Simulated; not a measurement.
# AlN: random displacements

The task, for AlN: compute energies and forces of randomly disturbed cells.

Program: an electronic-structure code. Level of theory: DFT r2SCAN, scalar-relativistic, plane waves, PAW. These are calculated values, not measurements.

## Step 1: The system as given

It takes space group F-43m (No. 216, cubic). The conventional cell has a = 4.368 Å, b = 4.368 Å, c = 4.368 Å, α = 90.00°, β = 90.00°, γ = 90.00°. Around Al (site symmetry -43m) lie 4 N at 1.89 Å. N (site symmetry -43m) has 4 Al at 1.89 Å as nearest neighbours.

Coordinates:

```
Al N
1.0
     4.36799    0.00000    0.00000
     0.00000   -4.36799    0.00000
     0.00000    0.00000   -4.36799
Al N
4 4
Direct
  0.00000 0.50000 0.50000
  0.50000 0.00000 0.50000
  0.50000 0.50000 0.00000
  0.00000 0.00000 0.00000
  0.75000 0.75000 0.75000
  0.25000 0.25000 0.75000
  0.25000 0.75000 0.25000
  0.75000 0.25000 0.25000
```

It goes back to an entry of the Materials Project, which need not be the stable form.

No relaxation comes first: the listed cell is the starting point.

## Step 2: The reference: the undisturbed cell on the scan's mesh

File input.yaml:

```yaml
crystal:
  lattice:
    - [4.3679871192, 0.0, 0.0]
    - [0.0, -4.3679871192, 0.0]
    - [0.0, 0.0, -4.3679871192]
  atoms:
    - { symbol: Al, position: [0.0, 0.5, 0.5] }
    - { symbol: Al, position: [0.5, 0.0, 0.5] }
    - { symbol: Al, position: [0.5, 0.5, 0.0] }
    - { symbol: Al, position: [0.0, 0.0, 0.0] }
    - { symbol: "N", position: [0.75, 0.75, 0.75] }
    - { symbol: "N", position: [0.25, 0.25, 0.75] }
    - { symbol: "N", position: [0.25, 0.75, 0.25] }
    - { symbol: "N", position: [0.75, 0.25, 0.25] }
basis:
  ecutwfc: 500
kpoints:
  mp_grid: { grid: [6, 6, 6] }
hamiltonian:
  xc: r2scan
scf:
  occupations: { method: gaussian, width: 0.05 }
output:
  forces: true
  stress: true
  eigenvalues: true
  write_density: true
  write_potential: true
  elf: true
  volumetric_format: npy
```

On the command line:

```sh
$ dft run input.yaml --threads 1 --pin off --max-ram 2560MiB --backend cpu --events-out ev --progress --plain --runs-dir out
```

What it wrote (excerpt; [...] marks lines left out):

```text
Warning: RAYON_NUM_THREADS=1 ignored (pool sized by the plan → 1); use --threads N
[...]
Pseudopotentials: kind: paw
Pseudopotential: Al, paw, valence charge 3, recommended cutoff 500 eV (meta_gga), Al.paw
Pseudopotential: N, paw, valence charge 5, recommended cutoff 500 eV (meta_gga), N.paw
Functional definition: r2SCAN
[...]
Crystal: 8 atoms, lattice volume = 83.338 Å³
Basis set: ecut = 500 eV, 2103 PW (Γ), exchange–correlation on 128×128×128 points (64 copies of the dense FFT grid, shifted against one another)
Bands: 24, of which v1, the nominal top of the filled ones, is band 16 counted from 1 (15 counted from 0)
Symmetry: 96 space group operations
Space group: F-43m (ITA 216), of the structure as read, at distance tolerance 4.4e-5 Å
k-points: 20 of 216 (time reversal used)
[...]
SCF iter   1: F=—  HF=-3713.467123 eV  |F-HF|=—  |Δ(HF+E_count)|=         —  Δρ=6.91e-3  dr2=4.26e-2  dr2_τ=6.25e-1  ethr=1.77e-3  ⟨swp⟩=7.0  Hψ=2647  notcnv=0
[...]
SCF iter   7: F=-3713.748721 eV  HF=-3713.748721 eV  |F-HF|=7.26e-10  |Δ(HF+E_count)|=   4.79e-8  Δρ=2.83e-6  dr2=5.73e-9  dr2_τ=3.11e-10  ethr=3.13e-10  ⟨swp⟩=13.0  Hψ=3074  notcnv=0
[...]
SCF converged after 7 iterations
Free energy (F): -3713.748721 eV
[...]
E sigma→0 (E₀):  -3713.748721 eV
Fermi energy:    8.674656 eV
[...]
--- Forces (eV/Å), atoms counted from 1 ---
  atom   1  Al     0.00000000     0.00000000     0.00000000
  atom   2  Al     0.00000000     0.00000000    -0.00000000
  atom   3  Al     0.00000000     0.00000000     0.00000000
  atom   4  Al     0.00000000    -0.00000000     0.00000000
  atom   5  N     -0.00000000    -0.00000000     0.00000000
  atom   6  N     -0.00000000    -0.00000000     0.00000000
  atom   7  N     -0.00000000    -0.00000000     0.00000000
  atom   8  N     -0.00000000    -0.00000000    -0.00000000
[...]
--- Stress (GPa, compression-positive) ---
        0.261058      -0.000000      -0.000000
        0.000000       0.261058       0.000000
       -0.000000      -0.000000       0.261058
  P = ⅓ Tr σ = 0.2611 GPa (2.611 kbar)
--- Band table (eV; the first three rows and the last of 20) ---
  k-point 0: bands = ["-9.0403", "-6.4078", "-6.4078", "-6.4078", "1.7555", "1.7555", "1.7555", "4.8924", "4.8924", "4.8924", "4.8924", "4.8924", "4.8924", "6.7037", "6.7037", "6.7037", "10.6456", "10.6456", "10.6456", "11.5569", "16.1906", "16.1906", "16.1906", "20.2376"]
[...]
```

Run time: 20 s. Hardware: 1 thread of Intel Xeon at 2.50GHz (Skylake/Cascade Lake), shared host; peak memory 0.45 GiB.

Density in a lattice plane of the grid's cell (edges 4.37 and 4.37 Å, at 0.000 of the third edge), which holds Al.

Ten even steps from ' ' (0.05 e/Å³) to '@' (0.32 e/Å³):
```
    ..::==++==--::..          ..::--==++==::..  
....::==******==--::..      ..::--==******==::..
::--++##%%%%%%**++--::......::--++**%%%%%%##++--
====**##@@@@@@%%##++==--::--==++##%%@@@@@@##**==
====++##%%@@@@@@%%##++======++##%%@@@@@@%%##++==
::--==++##%%@@@@@@##**======**##@@@@@@%%##++==--
....::--++**%%%%%%##++--::--++##%%%%%%**++--::..
    ..::--==******==::......::==******==--::..  
      ..::--==++==::..      ..::==++==--::..    
      ..::--====--..          ..--====--::..    
      ..::--==++==::..      ..::==++==--::..    
    ..::--==******==::......::==******==--::..  
....::--++**%%%%%%##++--::--++##%%%%%%**++--::..
::--==++##%%@@@@@@##**======**##@@@@@@%%##++==--
====++##%%@@@@@@%%##++======++##%%@@@@@@%%##++==
====**##@@@@@@%%##++==--::--==++##%%@@@@@@##**==
::--++##%%%%%%**++--::......::--++**%%%%%%##++--
....::==******==--::..      ..::--==******==::..
    ..::==++==--::..          ..::--==++==::..  
      ..--====--::..          ..::--====--..    
```
Columns run along the first of these edges and rows up along the second, over one cell in 24 and 20 even steps from the bottom left corner. Atoms in the plane (fractional): Al at (0.50, 0.50), Al at (0.00, 0.00).

ELF in the same plane.

Values, 12 rows by 12 columns:
```
0.01 0.03 0.30 0.34 0.19 0.07 0.03 0.07 0.19 0.34 0.30 0.03
0.07 0.30 0.63 0.61 0.45 0.19 0.08 0.19 0.45 0.61 0.63 0.30
0.13 0.34 0.61 0.67 0.61 0.34 0.13 0.34 0.61 0.67 0.61 0.34
0.08 0.19 0.45 0.61 0.63 0.30 0.07 0.30 0.63 0.61 0.45 0.19
0.03 0.07 0.19 0.34 0.30 0.03 0.01 0.03 0.30 0.34 0.19 0.07
0.02 0.03 0.08 0.13 0.07 0.01 0.05 0.01 0.07 0.13 0.08 0.03
0.03 0.07 0.19 0.34 0.30 0.03 0.01 0.03 0.30 0.34 0.19 0.07
0.08 0.19 0.45 0.61 0.63 0.30 0.07 0.30 0.63 0.61 0.45 0.19
0.13 0.34 0.61 0.67 0.61 0.34 0.13 0.34 0.61 0.67 0.61 0.34
0.07 0.30 0.63 0.61 0.45 0.19 0.08 0.19 0.45 0.61 0.63 0.30
0.01 0.03 0.30 0.34 0.19 0.07 0.03 0.07 0.19 0.34 0.30 0.03
0.05 0.01 0.07 0.13 0.08 0.03 0.02 0.03 0.08 0.13 0.07 0.01
```
Columns run along the first of these edges and rows up along the second, over one cell in 12 and 12 even steps from the bottom left corner. Atoms in the plane (fractional): Al at (0.50, 0.50), Al at (0.00, 0.00).

Both are smooth fields of the valence electrons: close to the nuclei they are not physical.

Outside the cores ELF peaks at 0.89 on the N–Al line, 0.9 Å from N.

The reference gives a free energy of -3713.7487 eV, pressure 0.26 GPa, largest force 0.000 eV/Å and gap on the mesh 3.94 eV.

## Step 3: The scan: random displacements

All atoms are moved at random with no net shift, in some cells together with a random strain.

## Step 4: Point rms move = 0.290 Å

File input.yaml:

```yaml
crystal:
  lattice:
    - [4.4136965063, -0.0104965678, -0.008834391]
    - [0.0104965678, -4.4187716362, -0.0056695746]
    - [0.008834391, -0.0056695746, -4.4667899621]
  atoms:
    - { symbol: Al, position: [0.0220181292, 0.4730482209, 0.4931681313] }
    - { symbol: Al, position: [0.4225935936, 0.0110397231, 0.5256719061] }
    - { symbol: Al, position: [0.498174394, 0.4882685446, 0.0053543031] }
    - { symbol: Al, position: [-0.0124985272, 0.0438234325, 0.0016969501] }
    - { symbol: "N", position: [0.712138528, 0.7489352165, 0.6748994343] }
    - { symbol: "N", position: [0.2425105496, 0.1747633044, 0.807609475] }
    - { symbol: "N", position: [0.3133762064, 0.7684250297, 0.2526352987] }
    - { symbol: "N", position: [0.8016871263, 0.2916965283, 0.2389645014] }
basis:
  ecutwfc: 500
kpoints:
  mp_grid: { grid: [6, 6, 6] }
hamiltonian:
  xc: r2scan
scf:
  occupations: { method: gaussian, width: 0.05 }
output:
  forces: true
  stress: true
  eigenvalues: true
```

On the command line:

```sh
$ dft run input.yaml --threads 1 --pin off --max-ram 2560MiB --backend cpu --events-out ev --progress --plain --runs-dir out
```

What it wrote (excerpt; [...] marks lines left out):

```text
Warning: RAYON_NUM_THREADS=1 ignored (pool sized by the plan → 1); use --threads N
[...]
Pseudopotentials: kind: paw
Pseudopotential: Al, paw, valence charge 3, recommended cutoff 500 eV (meta_gga), Al.paw
Pseudopotential: N, paw, valence charge 5, recommended cutoff 500 eV (meta_gga), N.paw
Functional definition: r2SCAN
[...]
Crystal: 8 atoms, lattice volume = 87.115 Å³
Basis set: ecut = 500 eV, 2189 PW (Γ), exchange–correlation on 144×144×144 points (64 copies of the dense FFT grid, shifted against one another)
Bands: 24, of which v1, the nominal top of the filled ones, is band 16 counted from 1 (15 counted from 0)
Symmetry: 1 space group operations
Space group: P1 (ITA 1), of the structure as read, at distance tolerance 4.4e-5 Å
k-points: 112 of 216 (time reversal used)
[...]
SCF converged after 8 iterations
Free energy (F): -3706.739371 eV
[...]
E sigma→0 (E₀):  -3706.739371 eV
Fermi energy:    8.011441 eV
[...]
--- Forces (eV/Å), atoms counted from 1 ---
  atom   1  Al    -0.46104296    -4.45884901    -1.93498703
  atom   2  Al     6.37951901     2.53207145     1.82194459
  atom   3  Al     1.72479622    -1.67212894     0.70711696
  atom   4  Al    -6.80186433     8.32725207    -4.64805334
  atom   5  N      2.42639448     1.07595219    -3.99274883
  atom   6  N      5.55572659    -9.72401764     5.11720620
  atom   7  N     -4.78090194     2.69508211     2.20524382
  atom   8  N     -4.04257468     1.22456329     0.72433763
[...]
--- Stress (GPa, compression-positive) ---
       15.486154      -3.422224      13.522527
       -3.421835       4.977139       9.230014
       13.522709       9.229542      22.692493
  P = ⅓ Tr σ = 14.3853 GPa (143.853 kbar)
--- Band table (eV; the first three rows and the last of 112) ---
[... band rows left out ...]
[...]
```

Run time: 1.8 min. Hardware: 1 thread of Intel Xeon at 2.50GHz (Skylake/Cascade Lake), shared host; peak memory 0.63 GiB.

## Step 5: At rms move = 0.061 Å

File input.yaml:

```yaml
crystal:
  lattice:
    - [4.4013940234, -0.0234881674, 0.0325616784]
    - [0.0234881674, -4.3638539392, 0.0219029386]
    - [-0.0325616784, 0.0219029386, -4.4018479793]
  atoms:
    - { symbol: Al, position: [0.002591672, 0.4932371596, 0.511291485] }
    - { symbol: Al, position: [0.5047896128, -0.0154406747, 0.4939134949] }
    - { symbol: Al, position: [0.5062319079, 0.4976790184, -0.0103107284] }
    - { symbol: Al, position: [-0.0069935234, -0.0040700659, -0.005458222] }
    - { symbol: "N", position: [0.7546165323, 0.755171313, 0.7452437049] }
    - { symbol: "N", position: [0.243967213, 0.2661653274, 0.7411130263] }
    - { symbol: "N", position: [0.2488062106, 0.7526677123, 0.255997753] }
    - { symbol: "N", position: [0.7459903749, 0.25459021, 0.2682094864] }
basis:
  ecutwfc: 500
kpoints:
  mp_grid: { grid: [6, 6, 6] }
hamiltonian:
  xc: r2scan
scf:
  occupations: { method: gaussian, width: 0.05 }
output:
  forces: true
  stress: true
  eigenvalues: true
```

On the command line:

```sh
$ dft run input.yaml --threads 1 --pin off --max-ram 2560MiB --backend cpu --events-out ev --progress --plain --runs-dir out
```

What it wrote (excerpt; [...] marks lines left out):

```text
Warning: RAYON_NUM_THREADS=1 ignored (pool sized by the plan → 1); use --threads N
[...]
Pseudopotentials: kind: paw
Pseudopotential: Al, paw, valence charge 3, recommended cutoff 500 eV (meta_gga), Al.paw
Pseudopotential: N, paw, valence charge 5, recommended cutoff 500 eV (meta_gga), N.paw
Functional definition: r2SCAN
[...]
Crystal: 8 atoms, lattice volume = 84.537 Å³
Basis set: ecut = 500 eV, 2119 PW (Γ), exchange–correlation on 144×128×144 points (64 copies of the dense FFT grid, shifted against one another)
Bands: 24, of which v1, the nominal top of the filled ones, is band 16 counted from 1 (15 counted from 0)
Symmetry: 1 space group operations
Space group: P1 (ITA 1), of the structure as read, at distance tolerance 4.4e-5 Å
k-points: 112 of 216 (time reversal used)
[...]
SCF converged after 7 iterations
Free energy (F): -3713.279087 eV
[...]
E sigma→0 (E₀):  -3713.279087 eV
Fermi energy:    8.507940 eV
[...]
--- Forces (eV/Å), atoms counted from 1 ---
  atom   1  Al    -0.42144492    -1.26054610     1.75955626
  atom   2  Al    -0.65062207    -1.61605544    -0.15896325
  atom   3  Al    -0.49651695    -0.25417852    -1.12039897
  atom   4  Al     0.92259125    -1.05298025    -1.02905550
  atom   5  N     -0.44497320     0.70690686    -0.60561486
  atom   6  N      1.25173131     2.29919391    -1.52465350
  atom   7  N     -0.24393372     0.61612166     1.03204296
  atom   8  N      0.08316761     0.56153725     1.64707593
[...]
--- Stress (GPa, compression-positive) ---
       -0.707211       1.810896      -7.534159
        1.810972      -0.322581       1.082388
       -7.534296       1.082397      -1.659560
  P = ⅓ Tr σ = -0.8965 GPa (-8.965 kbar)
--- Band table (eV; the first three rows and the last of 112) ---
[... band rows left out ...]
[...]
```

It took 96 s on 1 thread of Intel Xeon at 2.50GHz (Skylake/Cascade Lake), shared host; peak memory 0.61 GiB.

## Step 6: At rms move = 0.088 Å

File input.yaml:

```yaml
crystal:
  lattice:
    - [4.3679871192, 0.0, 0.0]
    - [0.0, -4.3679871192, 0.0]
    - [0.0, 0.0, -4.3679871192]
  atoms:
    - { symbol: Al, position: [0.0013655069, 0.4956945419, 0.4926026376] }
    - { symbol: Al, position: [0.4924130111, 0.0193245253, 0.5014531847] }
    - { symbol: Al, position: [0.5123099828, 0.491858706, -0.0085478885] }
    - { symbol: Al, position: [0.004406603, 0.0076785262, 0.0034121266] }
    - { symbol: "N", position: [0.7554820584, 0.7412700727, 0.7623360976] }
    - { symbol: "N", position: [0.2509583904, 0.2567692288, 0.7645138684] }
    - { symbol: "N", position: [0.2266325673, 0.7298295087, 0.2608091531] }
    - { symbol: "N", position: [0.7564318802, 0.2575748904, 0.2234208203] }
basis:
  ecutwfc: 500
kpoints:
  mp_grid: { grid: [6, 6, 6] }
hamiltonian:
  xc: r2scan
scf:
  occupations: { method: gaussian, width: 0.05 }
output:
  forces: true
  stress: true
  eigenvalues: true
```

On the command line:

```sh
$ dft run input.yaml --threads 1 --pin off --max-ram 2560MiB --backend cpu --events-out ev --progress --plain --runs-dir out
```

What it wrote (excerpt; [...] marks lines left out):

```text
[...]
SCF converged after 7 iterations
Free energy (F): -3712.910887 eV
[...]
E sigma→0 (E₀):  -3712.910887 eV
Fermi energy:    8.579418 eV
[...]
--- Forces (eV/Å), atoms counted from 1 ---
  atom   1  Al    -1.21851528     0.24564482    -1.61822591
  atom   2  Al     0.57873667     1.98995405     0.28674666
  atom   3  Al    -1.38170804    -1.72369303    -0.69798042
  atom   4  Al     0.03156621     1.88515980     0.29438294
  atom   5  N     -0.24160491    -1.39286859     1.59941553
  atom   6  N     -0.11186161     0.59680594     1.52828806
  atom   7  N      2.91865193    -2.59615105     1.42130707
  atom   8  N     -0.57528076     0.99509165    -2.81395254
[...]
--- Stress (GPa, compression-positive) ---
        3.771683      -1.898045       2.221462
       -1.897789       2.948214      -2.497188
        2.221477      -2.497299       3.015705
  P = ⅓ Tr σ = 3.2452 GPa (32.452 kbar)
--- Band table (eV; the first three rows and the last of 112) ---
  k-point 0: bands = ["-9.1038", "-6.7267", "-6.3830", "-6.1024", "1.6737", "1.7082", "1.7977", "4.6521", "4.7329", "4.8361", "4.8922", "5.0020", "5.0887", "6.5816", "6.7684", "6.8903", "10.2526", "10.5119", "11.1309", "11.6167", "15.9444", "16.0939", "16.1712"]
[...]
```

Run time: 80 s. Hardware: 1 thread of Intel Xeon at 2.50GHz (Skylake/Cascade Lake), shared host; peak memory 0.58 GiB.

## Step 7: At rms move = 0.127 Å

File input.yaml:

```yaml
crystal:
  lattice:
    - [4.3679871192, 0.0, 0.0]
    - [0.0, -4.3679871192, 0.0]
    - [0.0, 0.0, -4.3679871192]
  atoms:
    - { symbol: Al, position: [0.0177993376, 0.5423540232, 0.4893330167] }
    - { symbol: Al, position: [0.4901546642, -0.0020675975, 0.4952503777] }
    - { symbol: Al, position: [0.4849532406, 0.5145293256, 0.0089534727] }
    - { symbol: Al, position: [-0.0280664115, -0.0152862738, -0.0083757208] }
    - { symbol: "N", position: [0.7429031392, 0.7326145851, 0.748481728] }
    - { symbol: "N", position: [0.2436876798, 0.2210344659, 0.7672115436] }
    - { symbol: "N", position: [0.2726226452, 0.7516822695, 0.2536391066] }
    - { symbol: "N", position: [0.7759457048, 0.2551392021, 0.2455064756] }
basis:
  ecutwfc: 500
kpoints:
  mp_grid: { grid: [6, 6, 6] }
hamiltonian:
  xc: r2scan
scf:
  occupations: { method: gaussian, width: 0.05 }
output:
  forces: true
  stress: true
  eigenvalues: true
```

On the command line:

```sh
$ dft run input.yaml --threads 1 --pin off --max-ram 2560MiB --backend cpu --events-out ev --progress --plain --runs-dir out
```

What it wrote (excerpt; [...] marks lines left out):

```text
Warning: RAYON_NUM_THREADS=1 ignored (pool sized by the plan → 1); use --threads N
[...]
Pseudopotentials: kind: paw
Pseudopotential: Al, paw, valence charge 3, recommended cutoff 500 eV (meta_gga), Al.paw
Pseudopotential: N, paw, valence charge 5, recommended cutoff 500 eV (meta_gga), N.paw
Functional definition: r2SCAN
[...]
Crystal: 8 atoms, lattice volume = 83.338 Å³
Basis set: ecut = 500 eV, 2103 PW (Γ), exchange–correlation on 128×128×128 points (64 copies of the dense FFT grid, shifted against one another)
Bands: 24, of which v1, the nominal top of the filled ones, is band 16 counted from 1 (15 counted from 0)
Symmetry: 1 space group operations
Space group: P1 (ITA 1), of the structure as read, at distance tolerance 4.4e-5 Å
k-points: 112 of 216 (time reversal used)
[...]
SCF converged after 7 iterations
Free energy (F): -3712.388406 eV
[...]
E sigma→0 (E₀):  -3712.388406 eV
Fermi energy:    8.560011 eV
[...]
--- Forces (eV/Å), atoms counted from 1 ---
  atom   1  Al    -1.45955306     4.40501516    -1.37105489
  atom   2  Al     1.86577242    -2.04180381    -1.04207837
  atom   3  Al     1.74080178     3.57305191     1.41997276
  atom   4  Al     1.53568424    -1.48372723    -0.43263084
  atom   5  N     -0.29805788    -0.89526456     0.46390951
  atom   6  N      0.48347988    -2.11477930     1.10020552
  atom   7  N     -1.98207933    -1.05426103     0.74184048
  atom   8  N     -1.88607125    -0.38822872    -0.88012700
[...]
--- Stress (GPa, compression-positive) ---
        3.665657      -0.951510       5.087514
       -0.951404       1.089617       4.446131
        5.087439       4.446215       6.215863
  P = ⅓ Tr σ = 3.6570 GPa (36.570 kbar)
--- Band table (eV; the first three rows and the last of 112) ---
[... band rows left out ...]
[...]
```

Wall time 83 s (1 thread of Intel Xeon at 2.50GHz (Skylake/Cascade Lake), shared host); peak memory 0.58 GiB.

## Step 8: rms move = 0.047 Å

File input.yaml:

```yaml
crystal:
  lattice:
    - [4.5261720824, -0.1408048989, -0.3030614636]
    - [0.1408048989, -4.3018021484, -0.3484036631]
    - [0.3030614636, -0.3484036631, -4.4563323903]
  atoms:
    - { symbol: Al, position: [0.0072168955, 0.5019625628, 0.4952481336] }
    - { symbol: Al, position: [0.4881569865, 0.0069265821, 0.5016792335] }
    - { symbol: Al, position: [0.5012733558, 0.5070177704, 0.0057188601] }
    - { symbol: Al, position: [0.0111392378, -0.0017490475, 0.000909149] }
    - { symbol: "N", position: [0.7457978189, 0.7510864564, 0.7571000845] }
    - { symbol: "N", position: [0.256735409, 0.2452251605, 0.7463202858] }
    - { symbol: "N", position: [0.240279529, 0.7527746436, 0.2461064661] }
    - { symbol: "N", position: [0.7494007675, 0.2367558716, 0.2469177875] }
basis:
  ecutwfc: 500
kpoints:
  mp_grid: { grid: [6, 6, 6] }
hamiltonian:
  xc: r2scan
scf:
  occupations: { method: gaussian, width: 0.05 }
output:
  forces: true
  stress: true
  eigenvalues: true
```

On the command line:

```sh
$ dft run input.yaml --threads 1 --pin off --max-ram 2560MiB --backend cpu --events-out ev --progress --plain --runs-dir out
```

What it wrote (excerpt; [...] marks lines left out):

```text
[...]
SCF converged after 7 iterations
Free energy (F): -3710.759288 eV
[...]
E sigma→0 (E₀):  -3710.759288 eV
Fermi energy:    8.339956 eV
[...]
--- Forces (eV/Å), atoms counted from 1 ---
  atom   1  Al    -2.23514737     1.11781018    -1.95257613
  atom   2  Al     0.73714989     1.60185608    -0.46495418
  atom   3  Al    -0.46289861     1.36904000    -0.63835401
  atom   4  Al    -2.41689270     0.08159489    -0.05333261
  atom   5  N      1.42713473    -0.76517758     1.67476263
  atom   6  N     -0.00612153    -1.63394156     0.42052930
  atom   7  N      2.21862794    -0.42565174     0.32081508
  atom   8  N      0.73826151    -1.34560286     0.69304908
[...]
--- Stress (GPa, compression-positive) ---
        1.390352       6.556646      27.312554
        6.556741       8.974115     -34.076372
       27.312561     -34.076474       7.983037
  P = ⅓ Tr σ = 6.1158 GPa (61.158 kbar)
--- Band table (eV; the first three rows and the last of 112) ---
  k-point 0: bands = ["-9.2965", "-6.9389", "-6.7837", "-6.3596", "1.2924", "1.4606", "1.7834", "3.8868", "4.0271", "4.6631", "4.9233", "5.1519", "5.7000", "5.7745", "6.5190", "7.0149", "9.6650", "9.8197", "10.2390", "10.5548", "15.8723", "15.9899", "16.8518"]
[...]
```

It took 83 s on 1 thread of Intel Xeon at 2.50GHz (Skylake/Cascade Lake), shared host; peak memory 0.62 GiB.

## Step 9: The scan collected

All points in order; energies are free energies above the reference cell:

```csv
rms move (Å),ΔE (meV/atom),largest force (eV/Å),shortest distance (Å),pressure (GPa),gap on the mesh (eV)
0.000,0.0,0.00,1.89,0.3,3.94
0.047,373.7,3.17,1.73,6.1,2.65
0.061,58.7,3.03,1.76,-0.9,3.46
0.088,104.7,4.16,1.74,3.2,3.35
0.127,170.0,4.84,1.75,3.7,2.58
0.290,876.2,12.31,1.53,14.4,1.26
```

## Step 10: Outcome

| quantity | value |
| --- | --- |
| costliest cell | 876.2 meV/atom at an rms move of 0.290 Å |

The cost runs from 58.7 to 876.2 meV/atom. Energy over the square of the rms move lies between 10.4 and 167.7 eV/Å² per atom; a harmonic solid under isotropic random moves would keep it roughly constant, while strain and close contacts change it. The gap on the mesh stays between 1.26 and 3.94 eV.
